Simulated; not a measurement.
**GeNHO (singlet): correlated methods under varied settings at a displaced geometry (v2)**

What do other methods and options give for GeNHO (singlet) at this geometry, and how long do they take?

The runs use an electronic-structure code, Gaussian basis; the settings change from run to run.

13 further runs of the same task are left out: 6 that didn't finish, 7 set aside as unsound or not needed.

### 1 The geometry

The geometry is a PBE0/def2-TZVP stationary point (not a proven minimum) with its atoms shifted at random (size 0.100 Å). No spin-orbit coupling is included. The filled d shell of Ge may be among the frozen orbitals whatever the setting's name suggests; the logs give the count.

4 atoms, charge 0, spin multiplicity 1.

Atoms are counted from 1 here; the program's logs count them from 0.

Bond lengths: N1–Ge2 1.633 Å, Ge2–O3 1.761 Å, O3–H4 0.911 Å. Angles: N1–Ge2–O3 169.8°, Ge2–O3–H4 112.7°.

### 2 MP2 on RHF/6-31G*

The input, in.yaml:

```yaml
crystal:
  periodic: [false, false, false]
  atoms:
    - {symbol: N, position_ang: [0.129199, 0.000412, 1.696625]}
    - {symbol: Ge, position_ang: [-0.035654, 0.021197, 0.071979]}
    - {symbol: O, position_ang: [0.040951, -0.138422, -1.679659]}
    - {symbol: H, position_ang: [0.124053, 0.663867, -2.102457]}
basis:
  gaussian: {orbitals: "6-31G*"}
magnetization: {spin_polarized: false}
correlation: {method: mp2, electrons: valence}
```

The run is started by

```bash
$ dft run in.yaml --threads 1 --pin off --events-out ev --progress --plain --max-ram 2393MiB
```

Standard output:

```text
Functional definition: HF
  name "HF"
  cite "Fock, Z. Phys. 61, 126 (1930) doi:10.1007/BF01340294"
  parent pbe
  exchange = exact_x
  correlation = 0
602 factors; integrals over basis functions are off by at most 1.0e-3 eV
mean field evaluation 1: about -59990.0422 eV, gradient 4.9e1 eV
mean field evaluation 2: about -59990.0610 eV, gradient 4.9e1 eV
mean field evaluation 4: about -59995.5534 eV, gradient 1.1e1 eV
mean field evaluation 8: about -59995.8154 eV, gradient 7.3e-1 eV
mean field evaluation 16: about -59985.7940 eV, gradient 3.3e1 eV
mean field -59995.82787286 eV, -2204.8060076951 hartree, gradient 9.4e-6 eV, S^2 0.000000; 2 other end points of the search recorded, 0 dependent functions left out; unrestricted orbitals would lower it
mean field evaluation 32: about -59996.5083 eV, gradient 2.0e-1 eV
11 core orbitals not correlated: weight in the atoms' cores, before any rotation towards them, 1.000 or more for the frozen orbitals, at most 0.000 for the correlated occupied ones
reference -59995.82787286 eV, -2204.8060076951 hartree; 13, 13 occupied and 43, 43 virtual orbitals, 602 factors
second order -17.81352825 eV of doubles, -0.00000000 eV of singles
Total energy: -60013.64140111 eV, -2205.4606427838 hartree
```

Run time: 1.4 s. Hardware: 1 thread of Arm Neoverse V1, shared host.

### 3 CCSD(T) on RHF/cc-pVDZ

Edit in.yaml of step 2 so:

```diff
@@ -8,4 +8,5 @@
 basis:
-  gaussian: {orbitals: "6-31G*"}
+  gaussian: {orbitals: cc-pVDZ}
 magnetization: {spin_polarized: false}
-correlation: {method: mp2, electrons: valence}
+correlation: {method: ccsd_t, electrons: all}
+scf: {lower_state_search: full}
```

Launched as before.

Standard output, shortened:

```text
Functional definition: HF
  name "HF"
  cite "Fock, Z. Phys. 61, 126 (1930) doi:10.1007/BF01340294"
  parent pbe
[...]
636 factors; integrals over basis functions are off by at most 1.2e-3 eV
[...]
mean field -60003.20971037 eV, -2205.0772852200 hartree, gradient 3.2e-6 eV, S^2 0.000000; 2 other end points of the search recorded, 0 dependent functions left out; unrestricted orbitals would lower it
reference -60003.20971037 eV, -2205.0772852200 hartree; 24, 24 occupied and 36, 36 virtual orbitals, 636 factors
second order -14.18796718 eV of doubles, -0.00000000 eV of singles
cycle   1  -12.84541394 eV  change     1.3e0 eV  update   2.0e-1
[...]
cycle  12  -13.85436059 eV  change   -2.7e-5 eV  update   2.8e-5
perturbative correction -0.72486203 eV, -0.0266381884 hartree
Total energy: -60017.78893300 eV, -2205.6130617693 hartree
```

Wall time 8 s (1 thread of Arm Neoverse V1, shared host).

From the report: correlation -14.5792 eV; T1 0.017; largest double amplitude 0.07.

### 4 CCSD(T) on UHF/cc-pVDZ

Edit in.yaml of step 3 so:

```diff
@@ -9,4 +9,4 @@
   gaussian: {orbitals: cc-pVDZ}
-magnetization: {spin_polarized: false}
-correlation: {method: ccsd_t, electrons: all}
-scf: {lower_state_search: full}
+magnetization: {spin_polarized: true, initial_magnetization: 0}
+correlation: {method: ccsd_t, electrons: outside_noble_gas}
+accuracy: high
```

The command is unchanged.

Standard output, shortened:

```text
Functional definition: HF
  name "HF"
  cite "Fock, Z. Phys. 61, 126 (1930) doi:10.1007/BF01340294"
  parent pbe
[...]
1225 factors; integrals over basis functions are off by at most 4.4e-9 eV
[...]
mean field -60003.87995681 eV, -2205.1019163222 hartree, gradient 3.0e-8 eV, S^2 1.057477; 18 other end points of the search recorded, 0 dependent functions left out
determinant -60003.87995681 eV, -2205.1019163222 hartree, with singles and doubles -60016.05466149 eV, -2205.5493284666 hartree
determinant -60002.42553370 eV, -2205.0484672586 hartree, with singles and doubles -60013.64726092 eV, -2205.4608581275 hartree
determinant -60000.67555312 eV, -2204.9841566587 hartree, with singles and doubles -60011.80438565 eV, -2205.3931337107 hartree
determinant -60003.39306753 eV, -2205.0840234711 hartree, with singles and doubles -60016.14286126 eV, -2205.5525697486 hartree
determinant -60003.21008322 eV, -2205.0772989217 hartree, with singles and doubles -60016.19541576 eV, -2205.5545010910 hartree
16 core orbitals not correlated: weight in the atoms' cores, before any rotation towards them, 0.982 or more for the frozen orbitals, at most 0.011 for the correlated occupied ones
reference -60003.87995681 eV, -2205.1019163222 hartree; 8, 8 occupied and 36, 36 virtual orbitals, 1225 factors
second order -10.72968640 eV of doubles, -0.00000000 eV of singles
cycle   1  -12.18807344 eV  change   -1.3e-2 eV  update   1.2e-2
[...]
cycle  33  -12.25508294 eV  change   -1.1e-9 eV  update  3.5e-10
perturbative correction -0.56875615 eV, -0.0209014029 hartree
WARN: the results are in doubt because among natural orbitals full CI differs from the method by -0.108 eV
Total energy: -60016.70379590 eV, -2205.5731837163 hartree
In doubt: among natural orbitals full CI differs from the method by -0.108 eV
```

It took 51 s on 1 thread of Arm Neoverse V1, shared host; peak memory 0.25 GiB.

From the report: ⟨S²⟩ of the determinant 1.057 (pure singlet: 0.00); correlation -12.8238 eV; T1 0.100; largest double amplitude 0.12. The determinant is far from a pure spin state, so its energy mixes those of several spin states (harmless only where they are near-degenerate, as at dissociation). Mind the lines of doubt at the end of the log.

### 5 BCCD on UHF/cc-pVDZ

Edit in.yaml of step 4 so:

```diff
@@ -8,5 +8,4 @@
 basis:
-  gaussian: {orbitals: cc-pVDZ}
+  gaussian: {orbitals: cc-pVDZ, fitting: {mean_field: def2-universal-jkfit}}
 magnetization: {spin_polarized: true, initial_magnetization: 0}
-correlation: {method: ccsd_t, electrons: outside_noble_gas}
-accuracy: high
+correlation: {method: bccd, electrons: outside_noble_gas, diis_vectors: 4}
```

The command is unchanged.

Standard output, shortened:

```text
Functional definition: HF
  name "HF"
  cite "Fock, Z. Phys. 61, 126 (1930) doi:10.1007/BF01340294"
  parent pbe
[...]
438 factors; integrals over basis functions are off by at most 1.7e-1 eV
[...]
mean field -60003.87666067 eV, -2205.1017951913 hartree, gradient 1.9e-6 eV, S^2 1.057490; 17 other end points of the search recorded, 0 dependent functions left out
determinant -60003.87666067 eV, -2205.1017951913 hartree, with singles and doubles -60016.05294353 eV, -2205.5492653331 hartree
determinant -60002.42222621 eV, -2205.0483457107 hartree, with singles and doubles -60013.64552922 eV, -2205.4607944887 hartree
determinant -60000.67216776 eV, -2204.9840322490 hartree, with singles and doubles -60011.80249778 eV, -2205.3930643327 hartree
16 core orbitals not correlated: weight in the atoms' cores, before any rotation towards them, 0.982 or more for the frozen orbitals, at most 0.011 for the correlated occupied ones
reference -60003.87666067 eV, -2205.1017951913 hartree; 8, 8 occupied and 36, 36 virtual orbitals, 438 factors
second order -10.73087673 eV of doubles, -0.00000000 eV of singles
cycle   1  -11.95418716 eV  change    2.2e-1 eV  update   1.1e-1
[...]
cycle  24  -12.21196583 eV  change    8.6e-6 eV  update   3.3e-6
WARN: the results are in doubt because among natural orbitals full CI differs from the method by -0.224 eV
Total energy: -60016.08862650 eV, -2205.5505766580 hartree
In doubt: among natural orbitals full CI differs from the method by -0.224 eV
```

Run time: 24 s. Hardware: 1 thread of Arm Neoverse V1, shared host.

From the report: ⟨S²⟩ of the determinant 1.057 (pure singlet: 0.00); correlation -12.2120 eV; largest double amplitude 0.09. The determinant is far from a pure spin state, so its energy mixes those of several spin states (harmless only where they are near-degenerate, as at dissociation). The program marks this result as in doubt; its last lines say why.

### 6 The runs in one table

 † marks a result that the program doubts.

```tsv
level	correlated	functions	energy (eV)	time
MP2 on RHF/6-31G*	valence	67	-60013.6414	1.4 s
CCSD(T) on RHF/cc-pVDZ	all	60	-60017.7889	8 s
CCSD(T) on UHF/cc-pVDZ †	outside noble gas	60	-60016.7038	51 s
BCCD on UHF/cc-pVDZ †	outside noble gas	60	-60016.0886	24 s
```

### 7 Outcome

```
quantity                           value
    runs                               4
quickest        MP2 on RHF/6-31G*, 1.4 s
 slowest  CCSD(T) on UHF/cc-pVDZ †, 51 s
```

Total energies in different bases, with other cores or another treatment of relativity can't be set against each other. CCSD(T) on UHF/cc-pVDZ † took 37 times as long as MP2 on RHF/6-31G*; the jobs differ in more than the method.
